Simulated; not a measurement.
# KCo2As2 (I4/mmm): magnetic orders compared, part 2 of 2

Aim: at the geometry relaxed with parallel moments, start KCo2As2 (I4/mmm) in several magnetic orders and compare their energies.

DFT LDA, scalar-relativistic, plane waves, PAW. Earlier steps stand in the parts before.

## 7. Antiferromagnetic, propagation vector (1/2, 1/2, 0)

input.yaml reads:

```yaml
crystal:
  lattice:
    - [1.8371081204, -1.8371081204, -6.5956973812]
    - [1.8371081204, -1.8371081204, 6.5956973812]
    - [-3.6742162409, -3.6742162409, 0.0]
  atoms:
    - { symbol: K, position: [0.0, 0.0, 0.0] }
    - { symbol: Co, position: [-0.5, 0.0, -0.25], spin: 1.5 }
    - { symbol: Co, position: [0.0, 0.5, -0.25], spin: 1.5 }
    - { symbol: As, position: [-0.3497453138, 0.3497453138, 0.0] }
    - { symbol: As, position: [-0.6502546862, 0.6502546862, 0.0] }
    - { symbol: K, position: [0.5, 0.5, 0.5] }
    - { symbol: Co, position: [0.0, 0.5, 0.25], spin: -1.5 }
    - { symbol: Co, position: [0.5, 1.0, 0.25], spin: -1.5 }
    - { symbol: As, position: [0.1502546862, 0.8497453138, 0.5] }
    - { symbol: As, position: [-0.1502546862, 1.1502546862, 0.5] }
basis:
  ecutwfc: 420
  ecutrho_ratio: 4
kpoints:
  mp_grid: { grid: [6, 6, 6] }
hamiltonian:
  xc: lda
scf:
  occupations: { method: gaussian, width: 0.05 }
  lower_state_search: "off"
output:
  forces: true
  stress: true
  eigenvalues: true
  populations: true
magnetization:
  spin_polarized: true
```

The run is started by

```console
$ dft run input.yaml --threads 4 --pin off --max-ram 10240MiB --backend cpu --events-out ev --progress --plain --runs-dir out
```

The program printed (excerpt; [...] marks lines left out):

```text
Warning: RAYON_NUM_THREADS=4 ignored (pool sized by the plan → 4); use --threads N
[...]
Pseudopotentials: kind: paw
Pseudopotential: K, paw, valence charge 9, recommended cutoff 420 eV (normal), K.paw
Pseudopotential: Co, paw, valence charge 17, recommended cutoff 420 eV (normal), Co.paw
Pseudopotential: As, paw, valence charge 15, recommended cutoff 420 eV (normal), As.paw
Functional definition: SPW92
[...]
Crystal: 10 atoms, lattice volume = 178.082 Å³
Basis set: ecut = 420 eV, 3487 PW (Γ)
Bands: 92, of which v1, the nominal top of the filled ones, is band 73 counted from 1 (72 counted from 0)
Symmetry: 8 space group operations
Space group: Cmme (ITA 67), of the structure as read, at distance tolerance 5.6e-5 Å
Magnetic group: BNS 67.510 (UNI 608), of the structure as read, at distance tolerance 5.6e-5 Å
k-points: 52 of 216
[...]
Starting moments: Σ|m| = 6 μB on 4 of 10 sites
Starting magnetic order: antiferromagnet; a translation exchanges its spin sublattices: spin-degenerate at every k-point
[...]
WARN: the starting moments were not kept: the SCF closed with an absolute magnetisation of 1.1e-5 μB, where they sum to 6 μB in size (4 sites). That is at most 0.1 of that sum. Measured as dr2_m measures the in/out step, that magnetisation stands 6.5e-11 eV from none, at or under the [...]
  atom   1  K      0.00000000     0.00000000     0.00000000
  atom   2  Co     0.00000000    -0.00000000     0.00000000
  atom   3  Co    -0.00000000    -0.00000000     0.00000000
  atom   4  As     0.00000000     0.00000000    -0.00291969
  atom   5  As     0.00000000     0.00000000     0.00291969
  atom   6  K     -0.00000000    -0.00000000     0.00000000
  atom   7  Co     0.00000000     0.00000000     0.00000000
  atom   8  Co     0.00000000    -0.00000000     0.00000000
[...]
--- Stress (GPa, compression-positive) ---
       -0.016610       0.007427       0.000000
        0.007427      -0.016610       0.000000
        0.000000       0.000000      -0.068004
  P = ⅓ Tr σ = -0.0337 GPa (-0.337 kbar)
--- Band table (eV; the first three rows and the last of 104) ---
[...]
--- Löwdin populations: 10 sites ---
  site symbol       q [e]    m [muB]
     0      K      8.2669     0.0000
     1     Co     16.6006     0.0000
     2     Co     16.6006     0.0000
     3     As     15.4848    -0.0000
     4     As     15.4848    -0.0000
     5      K      8.2669     0.0000
     6     Co     16.6006    -0.0000
     7     Co     16.6006    -0.0000
     8     As     15.4848    -0.0000
     9     As     15.4848    -0.0000
  spilling = 0.007702 (of n_electrons = 146.000000)
```

Run time: 35 s. Hardware: 4 threads of Arm Neoverse V1, shared host; peak memory 1.3 GiB.

This gives: volume 17.808 Å³/atom, pressure -0.03 GPa, metallic, no moment left.

In this order, neighbours among magnetic atoms: 2 of 4 parallel, 0 of 4 parallel (shell by shell, nearest first).

## 8. Antiferromagnetic, propagation vector (1/2, 1/2, 0)

Changes to input.yaml since step 7:

```diff
@@ -8,3 +8,3 @@
     - { symbol: Co, position: [-0.5, 0.0, -0.25], spin: 1.5 }
-    - { symbol: Co, position: [0.0, 0.5, -0.25], spin: 1.5 }
+    - { symbol: Co, position: [0.0, 0.5, -0.25], spin: -1.5 }
     - { symbol: As, position: [-0.3497453138, 0.3497453138, 0.0] }
@@ -13,3 +13,3 @@
     - { symbol: Co, position: [0.0, 0.5, 0.25], spin: -1.5 }
-    - { symbol: Co, position: [0.5, 1.0, 0.25], spin: -1.5 }
+    - { symbol: Co, position: [0.5, 1.0, 0.25], spin: 1.5 }
     - { symbol: As, position: [0.1502546862, 0.8497453138, 0.5] }
```

The run is started by

```console
$ dft run input.yaml --threads 4 --pin off --max-ram 10240MiB --backend cpu --events-out ev --progress --plain --runs-dir out
```

The program printed (excerpt; [...] marks lines left out):

```text
Warning: RAYON_NUM_THREADS=4 ignored (pool sized by the plan → 4); use --threads N
[...]
[... 5 set-up lines as earlier in the session ...]
[...]
Crystal: 10 atoms, lattice volume = 178.082 Å³
Basis set: ecut = 420 eV, 3487 PW (Γ)
Bands: 92, of which v1, the nominal top of the filled ones, is band 73 counted from 1 (72 counted from 0)
[... 1 set-up line as earlier in the session ...]
Space group: Cccm (ITA 66), of the structure as read, at distance tolerance 5.6e-5 Å
Magnetic group: BNS 66.500 (UNI 598), of the structure as read, at distance tolerance 5.6e-5 Å
k-points: 52 of 216
[...]
Starting moments: Σ|m| = 6 μB on 4 of 10 sites
Starting magnetic order: antiferromagnet; a translation exchanges its spin sublattices: spin-degenerate at every k-point
[...]
WARN: the starting moments were not kept: the SCF closed with an absolute magnetisation of 1.5e-5 μB, where they sum to 6 μB in size (4 sites). That is at most 0.1 of that sum. Measured as dr2_m measures the in/out step, that magnetisation stands 1.3e-10 eV from none, at or under the [...]
  atom   1  K      0.00000000    -0.00000000     0.00000000
  atom   2  Co    -0.00000000     0.00000000     0.00000000
  atom   3  Co    -0.00000000    -0.00000000     0.00000000
  atom   4  As    -0.00000000     0.00000000    -0.00289697
  atom   5  As     0.00000000    -0.00000000     0.00289697
  atom   6  K      0.00000000    -0.00000000     0.00000000
  atom   7  Co     0.00000000     0.00000000     0.00000000
  atom   8  Co     0.00000000    -0.00000000     0.00000000
[...]
--- Stress (GPa, compression-positive) ---
       -0.016833       0.007384       0.000000
        0.007384      -0.016833       0.000000
        0.000000       0.000000      -0.068115
  P = ⅓ Tr σ = -0.0339 GPa (-0.339 kbar)
--- Band table (eV; the first three rows and the last of 104) ---
[...]
--- Löwdin populations: 10 sites ---
  site symbol       q [e]    m [muB]
     0      K      8.2669     0.0000
     1     Co     16.6005     0.0000
     2     Co     16.6005    -0.0000
     3     As     15.4849     0.0000
     4     As     15.4849     0.0000
     5      K      8.2669     0.0000
     6     Co     16.6005    -0.0000
     7     Co     16.6005     0.0000
     8     As     15.4849     0.0000
     9     As     15.4849     0.0000
  spilling = 0.007702 (of n_electrons = 146.000000)
```

It took 33 s on 4 threads of Arm Neoverse V1, shared host; peak memory 1.3 GiB.

In short: volume 17.808 Å³/atom, pressure -0.03 GPa, no gap, no moment left.

In this order, neighbours among magnetic atoms: 2 of 4 parallel, 0 of 4 parallel (shell by shell, nearest first).

## 9. No spin polarisation

input.yaml reads:

```yaml
crystal:
  lattice:
    - [-1.8371081204, 1.8371081204, 6.5956973812]
    - [1.8371081204, -1.8371081204, 6.5956973812]
    - [1.8371081204, 1.8371081204, -6.5956973812]
  atoms:
    - { symbol: K, position: [0.0, 0.0, 0.0] }
    - { symbol: Co, position: [0.75, 0.25, 0.5] }
    - { symbol: Co, position: [0.25, 0.75, 0.5] }
    - { symbol: As, position: [0.3497453138, 0.3497453138, 0.0] }
    - { symbol: As, position: [0.6502546862, 0.6502546862, 0.0] }
basis:
  ecutwfc: 420
  ecutrho_ratio: 4
kpoints:
  mp_grid: { grid: [14, 14, 14] }
hamiltonian:
  xc: lda
scf:
  occupations: { method: gaussian, width: 0.05 }
output:
  forces: true
  stress: true
  eigenvalues: true
```

The run is started by

```console
$ dft run input.yaml --threads 4 --pin off --max-ram 10240MiB --backend cpu --events-out ev --progress --plain --runs-dir out
```

The program printed (excerpt; [...] marks lines left out):

```text
Warning: RAYON_NUM_THREADS=4 ignored (pool sized by the plan → 4); use --threads N
[...]
[... 5 set-up lines as earlier in the session ...]
[...]
Crystal: 5 atoms, lattice volume = 89.041 Å³
Basis set: ecut = 420 eV, 1723 PW (Γ), FFT grids on a1+a3, a2+a3, a3
Bands: 44, of which v1, the nominal top of the filled ones, is band 37 counted from 1 (36 counted from 0)
[... 1 set-up line as earlier in the session ...]
Space group: I4/mmm (ITA 139), of the structure as read, at distance tolerance 4.5e-5 Å
k-points: 244 of 2744
[...]
SCF iter   1: F=—  HF=-21171.503520 eV  |F-HF|=—  |Δ(HF+E_count)|=         —  Δρ=1.21e-2  dr2=6.37e-2  ethr=1.77e-3  ⟨swp⟩=7.3  Hψ=40969  notcnv=0  defer=10
[...]
SCF iter   8: F=-21171.491932 eV  HF=-21171.491932 eV  |F-HF|=7.91e-9  |Δ(HF+E_count)|=   3.74e-9  Δρ=4.41e-6  dr2=9.06e-9  ethr=1.37e-10  ⟨swp⟩=3.1  Hψ=29571  notcnv=0
[...]
SCF converged after 8 iterations
Free energy (F): -21171.491932 eV
[...]
E sigma→0 (E₀):  -21171.490791 eV
Entropy (-TS):   -0.002281 eV (-0.456 meV/atom)
Fermi energy:    11.602124 eV
[...]
--- Forces (eV/Å), atoms counted from 1 ---
  atom   1  K      0.00000000    -0.00000000     0.00000000
  atom   2  Co    -0.00000000    -0.00000000     0.00000000
  atom   3  Co    -0.00000000    -0.00000000    -0.00000000
  atom   4  As     0.00000000    -0.00000000    -0.00005329
  atom   5  As    -0.00000000     0.00000000     0.00005329
[...]
--- Stress (GPa, compression-positive) ---
        0.000307       0.000000      -0.000000
        0.000000       0.000307       0.000000
       -0.000000       0.000000      -0.002970
  P = ⅓ Tr σ = -0.0008 GPa (-0.008 kbar)
--- Band table (eV; the first three rows and the last of 244) ---
[...]
```

Run time: 14 s. Hardware: 4 threads of Arm Neoverse V1, shared host; peak memory 0.88 GiB.

Read off: volume 17.808 Å³/atom, pressure 0.00 GPa, metallic.

## 10. The orders side by side

Orders of one name are numbered as they were run above.

```tsv
order	above the lowest (meV/atom)	largest moment (μB)	pressure (GPa)	gap on the mesh (eV)	order kept
ferromagnetic	0.0	0.00	0.0	0.00	no
antiferromagnetic, in the cell as typed	0.0	0.00	0.0	0.00	no
antiferromagnetic, propagation vector (1, 1, 1) (1)	0.0	0.00	0.0	0.00	no
antiferromagnetic, propagation vector (1, 1, 1) (2)	0.0	0.00	0.0	0.00	no
antiferromagnetic, propagation vector (1/2, 1/2, 0) (1)	0.0	0.00	0.0	0.00	no
antiferromagnetic, propagation vector (1/2, 1/2, 0) (2)	0.0	0.00	0.0	0.00	no
no spin polarisation	0.0	0.00	0.0	0.00	yes
```

The first row is the run of the earlier session that started with parallel moments (-4234.2982 eV/atom). A larger cell is measured against the parallel state in that same cell where that was run, so that mesh errors cancel.


## 11. Relaxing the chosen order

Changes to input.yaml since step 9:

```diff
@@ -15,3 +15,3 @@
 kpoints:
-  mp_grid: { grid: [14, 14, 14] }
+  mp_grid: { grid: [16, 16, 16] }
 hamiltonian:
@@ -24 +24,5 @@
   eigenvalues: true
+relax:
+  f_tol: 0.01
+  max_steps: 30
+  cell: { stress_tol: 0.05 }
```

The run is started by

```console
$ dft run input.yaml --threads 4 --pin off --max-ram 10240MiB --backend cpu --events-out ev --progress --plain --runs-dir out
```

The program printed (excerpt; [...] marks lines left out):

```text
Warning: RAYON_NUM_THREADS=4 ignored (pool sized by the plan → 4); use --threads N
[...]
[... 5 set-up lines as earlier in the session ...]
[...]
Crystal: 5 atoms, lattice volume = 89.041 Å³
Basis set: ecut = 420 eV, 1723 PW (Γ), FFT grids on a1+a3, a2+a3, a3
Bands: 44, of which v1, the nominal top of the filled ones, is band 37 counted from 1 (36 counted from 0)
[... 2 set-up lines as earlier in the session ...]
k-points: 349 of 4096
[...]
        0.000000       0.013216       0.000000
       -0.000000       0.000000      -0.028484
  P = ⅓ Tr σ = -0.0007 GPa (-0.007 kbar)
--- Band table (eV; the first three rows and the last of 349) ---
[...]
--- Relaxed structure (2 steps of the walk, 2 accepted, 1 SCFs on fresh bases) ---
  F+E_penalty+E_count = -21171.48980764 eV   max|allowed force component| = 3.818e-3 eV/Å   (the final SCF, on the basis selected at the relaxed cell)
  cell:  # Å, volume = 89.0896 Å³
    - [-1.837692631959224, 1.837692631959224, 6.5951019347516935]
    - [1.837692631959224, -1.837692631959224, 6.5951019347516935]
    - [1.837692631959224, 1.837692631959224, -6.5951019347516935]
  atoms:
    - { symbol: K, position: [-4.9314065359146884e-21, -4.9314065359147576e-21, -5.446499203335246e-35] }
    - { symbol: Co, position: [0.75, 0.25000000000000006, 0.5] }
    - { symbol: Co, position: [0.25000000000000006, 0.75, 0.5] }
    - { symbol: As, position: [0.3496739293400345, 0.3496739293400345, 1.623375342567379e-35] }
    - { symbol: As, position: [0.6503260706599657, 0.6503260706599657, 2.7968109221143394e-35] }
```

It took 59 s on 4 threads of Arm Neoverse V1, shared host; peak memory 1.2 GiB.

The steps of the relaxation:

```tsv
step	energy from step 1 (meV/atom)	largest force component (eV/Å)	pressure (GPa)	volume (Å³/atom)
1	0.0	0.012	0.01	17.808
2	0.0	0.004	0.00	17.818
3	0.0	0.004	0.00	17.818
```

Step 1 is the start. Step 3 repeats the geometry before it on a plane-wave basis chosen anew for the final cell, which leaves the energy as it was.

Result: volume 17.818 Å³/atom, pressure 0.00 GPa, metallic.

## 12. What came out

What follows sums up all 2 parts.

| quantity | value |
| --- | --- |
| orders tried | 7 |
| lowest | no spin polarisation |
| largest moment there | 0.00 μB |
| volume in the chosen order | 17.82 Å³/atom at 0.00 GPa |

Of the orders that kept their pattern, the lowest is: no spin polarisation. Where the order wasn't kept, moments died or turned during the run, so that row belongs to another state than the one started. Only these orders were tried, at zero temperature; the one found in experiment may not be among them. A run loses the moments it was seeded with; other starts can end magnetic.
